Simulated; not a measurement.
# InH₂+ (singlet): one geometry, many settings at distance In1–H2 = 1.816 Å

Aim: run InH₂+ (singlet) at one geometry under a spread of methods and options, and see what each costs and gives.

The runs use an electronic-structure code, Gaussian basis; the settings change from run to run.

31 further runs of the same task are left out: 12 for a known fault of the program, 1 for a mislabelled method, 14 that didn't finish, 4 set aside as unsound or not needed.

## Step 1: What is computed

The geometry derives from a PBE0/def2-TZVP stationary point (not a proven minimum). One bond is set to the value named and the two fragments are kept rigid. No spin-orbit coupling is included. Elements past krypton take def2 core potentials.

3 atoms, charge 1, spin multiplicity 1.

Atoms are counted from 1 here; the program's logs count them from 0.

Bond lengths: In1–H2 1.816 Å, In1–H3 1.665 Å. Angles: H2–In1–H3 180.0°.

## Step 2: BCCD(T) on RHF/def2-SVPD

in.yaml

```yaml
crystal:
  periodic: [false, false, false]
  atoms:
    - {symbol: In, position_ang: [0.000000, 0.000000, 0.050200]}
    - {symbol: H, position_ang: [0.000000, 0.000000, -1.765800]}
    - {symbol: H, position_ang: [0.000000, 0.000000, 1.715600]}
basis:
  gaussian: {orbitals: def2-SVPD, point_charges: [{charge: 1.00, position_ang: [3.358, 0.272, -0.690]}]}
total_charge: 1
magnetization: {spin_polarized: false}
correlation: {method: bccd_t, electrons: outside_noble_gas}
```

On the command line:

```console
> dft run in.yaml --threads 1 --pin off --events-out ev --progress --plain --max-ram 2393MiB
```

The program printed:

```text
Functional definition: HF
  name "HF"
  cite "Fock, Z. Phys. 61, 126 (1930) doi:10.1007/BF01340294"
  parent pbe
  exchange = exact_x
  correlation = 0
584 factors; integrals over basis functions are off by at most 3.1e-4 eV
mean field evaluation 1: about -5168.1020 eV, gradient 6.7e0 eV
mean field evaluation 2: about -5168.1035 eV, gradient 6.7e0 eV
mean field evaluation 4: about -5168.3812 eV, gradient 2.2e-1 eV
mean field evaluation 8: about -5168.3814 eV, gradient 2.8e-4 eV
mean field -5168.38143661 eV, -189.9345145408 hartree, gradient 9.8e-7 eV, S^2 0.000000; 0 other end points of the search recorded, 0 dependent functions left out
9 core orbitals not correlated: weight in the atoms' cores, before any rotation towards them, 0.994 or more for the frozen orbitals, at most 0.003 for the correlated occupied ones
reference -5168.38143661 eV, -189.9345145408 hartree; 2, 2 occupied and 37, 37 virtual orbitals, 584 factors
second order -1.32432545 eV of doubles, -0.00000000 eV of singles
cycle   1  -1.63842333 eV  change   -3.1e-1 eV  update   5.1e-2
cycle   2  -1.79537248 eV  change   -1.6e-1 eV  update   2.2e-2
cycle   3  -1.80199811 eV  change   -6.6e-3 eV  update   6.6e-3
cycle   4  -1.80326889 eV  change   -1.3e-3 eV  update   2.3e-3
cycle   5  -1.80335668 eV  change   -8.8e-5 eV  update   7.6e-4
cycle   6  -1.80324403 eV  change    1.1e-4 eV  update   1.2e-4
cycle   7  -1.80329306 eV  change   -4.9e-5 eV  update   2.6e-5
cycle   8  -1.80329824 eV  change   -5.2e-6 eV  update   7.6e-6
cycle   9  -1.80329393 eV  change    4.3e-6 eV  update   2.1e-6
perturbative correction -0.02163894 eV, -0.0007952163 hartree
Total energy: -5170.20636949 eV, -190.0015795868 hartree
```

It took 0.66 s on 1 thread of Arm Neoverse V2, shared host.

From the report: correlation -1.8249 eV; largest double amplitude 0.08.

## Step 3: CCSD(T) on RHF/def2-TZVPP

in.yaml

```yaml
crystal:
  periodic: [false, false, false]
  atoms:
    - {symbol: In, position_ang: [0.000000, 0.000000, 0.050200]}
    - {symbol: H, position_ang: [0.000000, 0.000000, -1.765800]}
    - {symbol: H, position_ang: [0.000000, 0.000000, 1.715600]}
basis:
  gaussian: {orbitals: def2-TZVPP}
total_charge: 1
magnetization: {spin_polarized: false}
correlation: {method: ccsd_t, electrons: outside_noble_gas, diis_vectors: 2}
```

Same command.

The program printed:

```text
Functional definition: HF
  name "HF"
  cite "Fock, Z. Phys. 61, 126 (1930) doi:10.1007/BF01340294"
  parent pbe
  exchange = exact_x
  correlation = 0
636 factors; integrals over basis functions are off by at most 1.1e-3 eV
mean field evaluation 1: about -5172.3924 eV, gradient 8.1e0 eV
mean field evaluation 2: about -5172.3907 eV, gradient 8.1e0 eV
mean field evaluation 4: about -5172.6914 eV, gradient 3.8e-1 eV
mean field evaluation 8: about -5172.6920 eV, gradient 9.7e-5 eV
mean field evaluation 16: about -5172.6920 eV, gradient 9.0e-7 eV
mean field -5172.69201659 eV, -190.0929254331 hartree, gradient 9.0e-7 eV, S^2 0.000000; 0 other end points of the search recorded, 0 dependent functions left out
9 core orbitals not correlated: weight in the atoms' cores, before any rotation towards them, 0.993 or more for the frozen orbitals, at most 0.004 for the correlated occupied ones
reference -5172.69201659 eV, -190.0929254331 hartree; 2, 2 occupied and 67, 67 virtual orbitals, 636 factors
second order -1.52441121 eV of doubles, -0.00000000 eV of singles
cycle   1  -1.80796934 eV  change   -2.8e-1 eV  update   4.9e-2
cycle   2  -1.96183403 eV  change   -1.5e-1 eV  update   2.0e-2
cycle   3  -1.96736278 eV  change   -5.5e-3 eV  update   5.4e-3
cycle   4  -1.96970696 eV  change   -2.3e-3 eV  update   2.2e-3
cycle   5  -1.96977635 eV  change   -6.9e-5 eV  update   8.5e-4
cycle   6  -1.96941631 eV  change    3.6e-4 eV  update   2.7e-4
cycle   7  -1.96910995 eV  change    3.1e-4 eV  update   1.1e-4
cycle   8  -1.96905074 eV  change    5.9e-5 eV  update   3.6e-5
cycle   9  -1.96900868 eV  change    4.2e-5 eV  update   1.8e-5
cycle  10  -1.96899046 eV  change    1.8e-5 eV  update   9.4e-6
cycle  11  -1.96898796 eV  change    2.5e-6 eV  update   3.9e-6
perturbative correction -0.02275249 eV, -0.0008361386 hartree
Total energy: -5174.68375704 eV, -190.1661205447 hartree
```

Run time: 1.2 s. Hardware: 1 thread of Arm Neoverse V2, shared host.

From the report: correlation -1.9917 eV; T1 0.012; largest double amplitude 0.11.

## Step 4: CASSCF(4,4)/def2-mTZVP

in.yaml

```yaml
crystal:
  periodic: [false, false, false]
  atoms:
    - {symbol: In, position_ang: [0.000000, 0.000000, 0.050200]}
    - {symbol: H, position_ang: [0.000000, 0.000000, -1.765800]}
    - {symbol: H, position_ang: [0.000000, 0.000000, 1.715600]}
basis:
  gaussian: {orbitals: def2-mTZVP}
total_charge: 1
correlation: {active_space: {window: {electrons: 4, orbitals: 4}}}
accuracy: high
output: {forces: true}
```

The command is unchanged.

The program printed:

```text
Functional definition: HF
  name "HF"
  cite "Fock, Z. Phys. 61, 126 (1930) doi:10.1007/BF01340294"
  parent pbe
  exchange = exact_x
  correlation = 0
874 factors; integrals over basis functions are off by at most 3.4e-9 eV
mean field evaluation 1: about -5172.2183 eV, gradient 7.1e0 eV
mean field evaluation 2: about -5172.2196 eV, gradient 7.0e0 eV
mean field evaluation 4: about -5172.5190 eV, gradient 2.0e-1 eV
mean field evaluation 8: about -5172.5193 eV, gradient 3.6e-4 eV
mean field -5172.51925742 eV, -190.0865766508 hartree, gradient 2.6e-8 eV, S^2 0.000000; 0 other end points of the search recorded, 0 dependent functions left out
reference -5172.51925742 eV, -190.0865766508 hartree; 11, 11 occupied and 31, 31 virtual orbitals, 874 factors
state -5173.53850112 eV, -190.1240331659 hartree
the calculation of the forces begins
Total energy: -5173.53850112 eV, -190.1240331659 hartree
Atom 0 at     0.000000     0.000000     0.050200 Å, force     0.000000     0.000000    -1.827602 eV/Å
Atom 1 at     0.000000     0.000000    -1.765800 Å, force     0.000000     0.000000     1.117007 eV/Å
Atom 2 at     0.000000     0.000000     1.715600 Å, force    -0.000000    -0.000000     0.710595 eV/Å
Dipole moment:     0.000000    -0.000000     0.016366 e Å
```

Run time: 2.4 s. Hardware: 1 thread of Arm Neoverse V2, shared host.

From the report: 36 determinants; active occupations 1.98, 1.94, 0.06, 0.02.

## Step 5: MP2 on UHF/def2-mTZVP

Changes to in.yaml since step 4:

```diff
@@ -7,6 +7,6 @@
 basis:
-  gaussian: {orbitals: def2-mTZVP}
+  gaussian: {orbitals: def2-mTZVP, fitting: {mean_field: def2-universal-jkfit}}
 total_charge: 1
-correlation: {active_space: {window: {electrons: 4, orbitals: 4}}}
-accuracy: high
+magnetization: {spin_polarized: true, initial_magnetization: 0}
+correlation: {method: mp2, electrons: all}
 output: {forces: true}
```

Launched as before.

The program printed:

```text
Functional definition: HF
  name "HF"
  cite "Fock, Z. Phys. 61, 126 (1930) doi:10.1007/BF01340294"
  parent pbe
  exchange = exact_x
  correlation = 0
254 factors; integrals over basis functions are off by at most 7.5e-1 eV
mean field evaluation 1: about -5172.2197 eV, gradient 5.0e0 eV
mean field evaluation 2: about -5172.4924 eV, gradient 1.4e0 eV
mean field evaluation 4: about -5172.5190 eV, gradient 1.7e-4 eV
mean field -5172.51903885 eV, -190.0865686186 hartree, gradient 7.0e-7 eV, S^2 0.000000; 0 other end points of the search recorded, 0 dependent functions left out
reference -5172.51903885 eV, -190.0865686186 hartree; 11, 11 occupied and 31, 31 virtual orbitals, 254 factors
second order -3.54843457 eV of doubles, -0.00000000 eV of singles
the calculation of the forces begins
Total energy: -5176.06747343 eV, -190.2169711838 hartree
Atom 0 at     0.000000     0.000000     0.050200 Å, force    -0.000000    -0.000000    -1.849576 eV/Å
Atom 1 at     0.000000     0.000000    -1.765800 Å, force     0.000000     0.000000     1.627899 eV/Å
Atom 2 at     0.000000     0.000000     1.715600 Å, force     0.000000     0.000000     0.221677 eV/Å
Dipole moment:     0.000000    -0.000000     0.009690 e Å
```

Run time: 0.36 s. Hardware: 1 thread of Arm Neoverse V2, shared host.

From the report: ⟨S²⟩ of the determinant 0.000 (pure singlet: 0.00).

## Step 6: NEVPT2(2,2)/def2-SVPD

in.yaml

```yaml
crystal:
  periodic: [false, false, false]
  atoms:
    - {symbol: In, position_ang: [0.000000, 0.000000, 0.050200]}
    - {symbol: H, position_ang: [0.000000, 0.000000, -1.765800]}
    - {symbol: H, position_ang: [0.000000, 0.000000, 1.715600]}
basis:
  gaussian: {orbitals: def2-SVPD, fitting: {mean_field: def2-universal-jkfit}}
total_charge: 1
correlation: {method: sc_nevpt2, electrons: outside_noble_gas, active_space: {window: {electrons: 2, orbitals: 2}}}
accuracy: high
output: {forces: true}
```

Same command.

The program printed:

```text
Functional definition: HF
  name "HF"
  cite "Fock, Z. Phys. 61, 126 (1930) doi:10.1007/BF01340294"
  parent pbe
  exchange = exact_x
  correlation = 0
254 factors; integrals over basis functions are off by at most 4.0e-1 eV
mean field evaluation 1: about -5172.2179 eV, gradient 6.7e0 eV
mean field evaluation 2: about -5172.4716 eV, gradient 1.9e0 eV
mean field evaluation 4: about -5172.4948 eV, gradient 2.5e-1 eV
mean field evaluation 8: about -5172.4951 eV, gradient 7.5e-9 eV
mean field -5172.49505200 eV, -190.0856871179 hartree, gradient 7.5e-9 eV, S^2 0.000000; 0 other end points of the search recorded, 0 dependent functions left out
reference -5172.49505200 eV, -190.0856871179 hartree; 11, 11 occupied and 37, 37 virtual orbitals, 254 factors
state -5173.01524444 eV, -190.1048038373 hartree
state -5173.01524444 eV, -190.1048038373 hartree; corrected -5173.90168421 eV, -190.1373798982 hartree
the calculation of the forces begins
Total energy: -5173.90168421 eV, -190.1373798982 hartree
Atom 0 at     0.000000     0.000000     0.050200 Å, force    -0.000000    -0.000000    -1.579595 eV/Å
Atom 1 at     0.000000     0.000000    -1.765800 Å, force     0.000000     0.000000     1.231278 eV/Å
Atom 2 at     0.000000     0.000000     1.715600 Å, force     0.000000     0.000000     0.348317 eV/Å
Dipole moment:     0.000000     0.000000    -0.007039 e Å
```

Run time: 0.87 s. Hardware: 1 thread of Arm Neoverse V2, shared host.

From the report: 4 determinants; active occupations 1.96, 0.04.

## Step 7: HF/def2-TZVPP

in.yaml

```yaml
crystal:
  periodic: [false, false, false]
  atoms:
    - {symbol: In, position_ang: [0.000000, 0.000000, 0.050200]}
    - {symbol: H, position_ang: [0.000000, 0.000000, -1.765800]}
    - {symbol: H, position_ang: [0.000000, 0.000000, 1.715600]}
basis:
  gaussian: {orbitals: def2-TZVPP}
total_charge: 1
magnetization: {spin_polarized: false}
hamiltonian: {xc: hf}
output: {orbitals: {seedname: orbitals}}
```

Launched as before.

The program printed:

```text
Functional definition: HF
  name "HF"
  cite "Fock, Z. Phys. 61, 126 (1930) doi:10.1007/BF01340294"
  parent pbe
  exchange = exact_x
  correlation = 0
662 factors; their error is unknown
mean field evaluation 1: about -5172.1966 eV, gradient 8.1e0 eV
mean field evaluation 2: about -5172.4741 eV, gradient 2.1e0 eV
mean field evaluation 4: about -5172.5005 eV, gradient 8.4e-2 eV
mean field evaluation 8: about -5172.3915 eV, gradient 8.1e0 eV
mean field -5172.69179897 eV, -190.0929174359 hartree, gradient 2.9e-5 eV, S^2 0.000000; 0 other end points of the search recorded, 0 dependent functions left out
reference -5172.69179897 eV, -190.0929174359 hartree; 11, 11 occupied and 67, 67 virtual orbitals, 662 factors
Total energy: -5172.69179897 eV, -190.0929174359 hartree
```

Run time: 0.33 s. Hardware: 1 thread of Arm Neoverse V2, shared host.

## Step 8: CCSDT(Q)/B/def2-mTZVP

Changes to in.yaml since step 7:

```diff
@@ -7,6 +7,6 @@
 basis:
-  gaussian: {orbitals: def2-TZVPP}
+  gaussian: {orbitals: def2-mTZVP}
 total_charge: 1
 magnetization: {spin_polarized: false}
-hamiltonian: {xc: hf}
-output: {orbitals: {seedname: orbitals}}
+hamiltonian: {xc: {name: r2SCAN}}
+correlation: {method: ccsdt_q_b, electrons: outside_noble_gas}
```

Same command.

The program printed:

```text
Functional definition: r2SCAN
  name "r2SCAN"
  cite "Furness, Kaplan, Ning, Perdew & Sun, J. Phys. Chem. Lett. 11, 8208 (2020) doi:10.1021/acs.jpclett.0c02405"
  cite "Furness, Kaplan, Ning, Perdew & Sun, J. Phys. Chem. Lett. 11, 9248 (2020) doi:10.1021/acs.jpclett.0c03077"
  parent r2scan
  parameter k0 = 0.174
  parameter k1 = 0.065
  parameter a1 = 4.9479
  exchange = r2scan_x(k0 = k0, k1 = k1, a1 = a1)
  correlation = r2scan_c
859 factors; integrals over basis functions are off by at most 2.3e-7 eV
mean field evaluation 1: about -5199.0567 eV, gradient 1.2e1 eV
mean field evaluation 2: about -5199.0564 eV, gradient 1.2e1 eV
mean field evaluation 4: about -5199.7064 eV, gradient 2.8e0 eV
mean field evaluation 8: about -5199.7177 eV, gradient 6.5e-2 eV
mean field -5199.71768741 eV, -191.0861005173 hartree, gradient 6.1e-6 eV, S^2 0.000000; 0 other end points of the search recorded, 0 dependent functions left out
9 core orbitals not correlated: weight in the atoms' cores, before any rotation towards them, 0.992 or more for the frozen orbitals, at most 0.004 for the correlated occupied ones
reference -5172.08146028 eV, -190.0704879027 hartree; 2, 2 occupied and 31, 31 virtual orbitals, 859 factors
second order -1.16906431 eV of doubles, -0.21943179 eV of singles
cycle   1  -1.64197584 eV  change   -2.6e-1 eV  update   4.9e-2
cycle   2  -1.79708968 eV  change   -1.6e-1 eV  update   2.1e-2
cycle   3  -1.80440112 eV  change   -7.3e-3 eV  update   6.6e-3
cycle   4  -1.80974258 eV  change   -5.3e-3 eV  update   3.4e-3
cycle   5  -1.81039535 eV  change   -6.5e-4 eV  update   8.7e-4
cycle   6  -1.81016258 eV  change    2.3e-4 eV  update   1.9e-4
cycle   7  -1.81019796 eV  change   -3.5e-5 eV  update   5.3e-5
cycle   8  -1.81020573 eV  change   -7.8e-6 eV  update   1.6e-5
cycle   9  -1.81020137 eV  change    4.4e-6 eV  update   4.2e-6
cycle  10  -1.81020118 eV  change    1.9e-7 eV  update   9.8e-7
cycle  11  -1.81020107 eV  change    1.1e-7 eV  update   3.1e-7
perturbative correction -0.00055695 eV, -0.0000204675 hartree
Total energy: -5173.89221830 eV, -190.1370320323 hartree
```

Run time: 2.6 s. Hardware: 1 thread of Arm Neoverse V2, shared host.

From the report: correlation -1.8108 eV; T1 0.032; largest double amplitude 0.13. The orbitals are Kohn-Sham ones, so correlation energy and T1 don't compare with those on Hartree-Fock orbitals.

## Step 9: BCCD(T) on RHF/def2-SVPD

Changes to in.yaml since step 8:

```diff
@@ -7,6 +7,5 @@
 basis:
-  gaussian: {orbitals: def2-mTZVP}
+  gaussian: {orbitals: def2-SVPD}
 total_charge: 1
 magnetization: {spin_polarized: false}
-hamiltonian: {xc: {name: r2SCAN}}
-correlation: {method: ccsdt_q_b, electrons: outside_noble_gas}
+correlation: {method: bccd_t, electrons: outside_noble_gas}
```

Launched as before.

The program printed:

```text
Functional definition: HF
  name "HF"
  cite "Fock, Z. Phys. 61, 126 (1930) doi:10.1007/BF01340294"
  parent pbe
  exchange = exact_x
  correlation = 0
584 factors; integrals over basis functions are off by at most 3.1e-4 eV
mean field evaluation 1: about -5172.2161 eV, gradient 6.7e0 eV
mean field evaluation 2: about -5172.2177 eV, gradient 6.7e0 eV
mean field evaluation 4: about -5172.4949 eV, gradient 2.5e-1 eV
mean field evaluation 8: about -5172.4950 eV, gradient 3.3e-4 eV
mean field -5172.49500908 eV, -190.0856855407 hartree, gradient 1.2e-6 eV, S^2 0.000000; 0 other end points of the search recorded, 0 dependent functions left out
9 core orbitals not correlated: weight in the atoms' cores, before any rotation towards them, 0.994 or more for the frozen orbitals, at most 0.004 for the correlated occupied ones
reference -5172.49500908 eV, -190.0856855407 hartree; 2, 2 occupied and 37, 37 virtual orbitals, 584 factors
second order -1.31532920 eV of doubles, -0.00000000 eV of singles
cycle   1  -1.62588158 eV  change   -3.1e-1 eV  update   5.0e-2
cycle   2  -1.77726666 eV  change   -1.5e-1 eV  update   2.1e-2
cycle   3  -1.78296273 eV  change   -5.7e-3 eV  update   5.9e-3
cycle   4  -1.78398992 eV  change   -1.0e-3 eV  update   2.0e-3
cycle   5  -1.78404239 eV  change   -5.2e-5 eV  update   6.9e-4
cycle   6  -1.78395300 eV  change    8.9e-5 eV  update   1.2e-4
cycle   7  -1.78399983 eV  change   -4.7e-5 eV  update   2.3e-5
cycle   8  -1.78400205 eV  change   -2.2e-6 eV  update   6.3e-6
cycle   9  -1.78399845 eV  change    3.6e-6 eV  update   1.7e-6
perturbative correction -0.01993598 eV, -0.0007326339 hartree
Total energy: -5174.29894352 eV, -190.1519789086 hartree
```

It took 0.63 s on 1 thread of Arm Neoverse V2, shared host.

From the report: correlation -1.8039 eV; largest double amplitude 0.11.

## Step 10: CCSD on RHF/def2-TZVPP

Changes to in.yaml since step 9:

```diff
@@ -7,5 +7,6 @@
 basis:
-  gaussian: {orbitals: def2-SVPD}
+  gaussian: {orbitals: def2-TZVPP}
 total_charge: 1
 magnetization: {spin_polarized: false}
-correlation: {method: bccd_t, electrons: outside_noble_gas}
+correlation: {method: ccsd, electrons: valence}
+output: {forces: true}
```

Same command.

The program printed:

```text
Functional definition: HF
  name "HF"
  cite "Fock, Z. Phys. 61, 126 (1930) doi:10.1007/BF01340294"
  parent pbe
  exchange = exact_x
  correlation = 0
636 factors; integrals over basis functions are off by at most 1.1e-3 eV
mean field evaluation 1: about -5172.3924 eV, gradient 8.1e0 eV
mean field evaluation 2: about -5172.3907 eV, gradient 8.1e0 eV
mean field evaluation 4: about -5172.6914 eV, gradient 3.8e-1 eV
mean field evaluation 8: about -5172.6920 eV, gradient 9.7e-5 eV
mean field evaluation 16: about -5172.6920 eV, gradient 9.0e-7 eV
mean field -5172.69201659 eV, -190.0929254331 hartree, gradient 9.0e-7 eV, S^2 0.000000; 0 other end points of the search recorded, 0 dependent functions left out
4 core orbitals not correlated: weight in the atoms' cores, before any rotation towards them, 1.000 or more for the frozen orbitals, at most 0.000 for the correlated occupied ones
reference -5172.69201659 eV, -190.0929254331 hartree; 7, 7 occupied and 67, 67 virtual orbitals, 636 factors
second order -7.22365407 eV of doubles, -0.00000000 eV of singles
cycle   1  -7.19751836 eV  change    2.6e-2 eV  update   7.4e-2
cycle   2  -7.43539952 eV  change   -2.4e-1 eV  update   2.5e-2
cycle   3  -7.47283235 eV  change   -3.7e-2 eV  update   1.2e-2
cycle   4  -7.47053394 eV  change    2.3e-3 eV  update   3.7e-3
cycle   5  -7.47134734 eV  change   -8.1e-4 eV  update   1.1e-3
cycle   6  -7.47156405 eV  change   -2.2e-4 eV  update   3.0e-4
cycle   7  -7.47155350 eV  change    1.1e-5 eV  update   5.6e-5
cycle   8  -7.47157387 eV  change   -2.0e-5 eV  update   1.3e-5
cycle   9  -7.47157660 eV  change   -2.7e-6 eV  update   3.2e-6
the calculation of the forces begins
Total energy: -5180.16359319 eV, -190.3675008087 hartree
Atom 0 at     0.000000     0.000000     0.050200 Å, force    -0.000000     0.000000    -1.717050 eV/Å
Atom 1 at     0.000000     0.000000    -1.765800 Å, force    -0.000000     0.000000     1.721984 eV/Å
Atom 2 at     0.000000     0.000000     1.715600 Å, force     0.000000    -0.000000    -0.004934 eV/Å
Dipole moment:     0.000000     0.000000     0.005856 e Å
```

Wall time 5.5 s (1 thread of Arm Neoverse V2, shared host).

From the report: correlation -7.4716 eV; T1 0.017; largest double amplitude 0.11.

## Step 11: All runs side by side

Where basis and cores are those of an earlier FCI/def2-TZVPP run (-5174.6918 eV), and the state is the same kind, the miss against it is given.

| level | correlated | functions | energy (eV) | from FCI (meV) | time |
| --- | --- | --- | --- | --- | --- |
| BCCD(T) on RHF/def2-SVPD (beside a point charge) | outside noble gas | 48 | -5170.2064 |  | 0.66 s |
| CCSD(T) on RHF/def2-TZVPP | outside noble gas | 78 | -5174.6838 | 8.1 | 1.2 s |
| CASSCF(4,4)/def2-mTZVP |  | 42 | -5173.5385 |  | 2.4 s |
| MP2 on UHF/def2-mTZVP | all | 42 | -5176.0675 |  | 0.36 s |
| NEVPT2(2,2)/def2-SVPD | outside noble gas | 48 | -5173.9017 |  | 0.87 s |
| HF/def2-TZVPP |  | 78 | -5172.6918 | 2000.0 | 0.33 s |
| CCSDT(Q)/B/def2-mTZVP (on r2SCAN orbitals) | outside noble gas | 42 | -5173.8922 |  | 2.6 s |
| BCCD(T) on RHF/def2-SVPD | outside noble gas | 48 | -5174.2989 |  | 0.63 s |
| CCSD on RHF/def2-TZVPP | valence | 78 | -5180.1636 |  | 5.5 s |

## Step 12: Summary of results

| quantity | value |
| --- | --- |
| runs | 9 |
| quickest | HF/def2-TZVPP, 0.33 s |
| slowest | CCSD on RHF/def2-TZVPP, 5.5 s |

Total energies in different bases, with other cores or another treatment of relativity can't be set against each other. CCSD on RHF/def2-TZVPP took 17 times as long as HF/def2-TZVPP; the jobs differ in more than the method. Hartree-Fock, CASSCF and CASCI lack dynamic correlation by design.
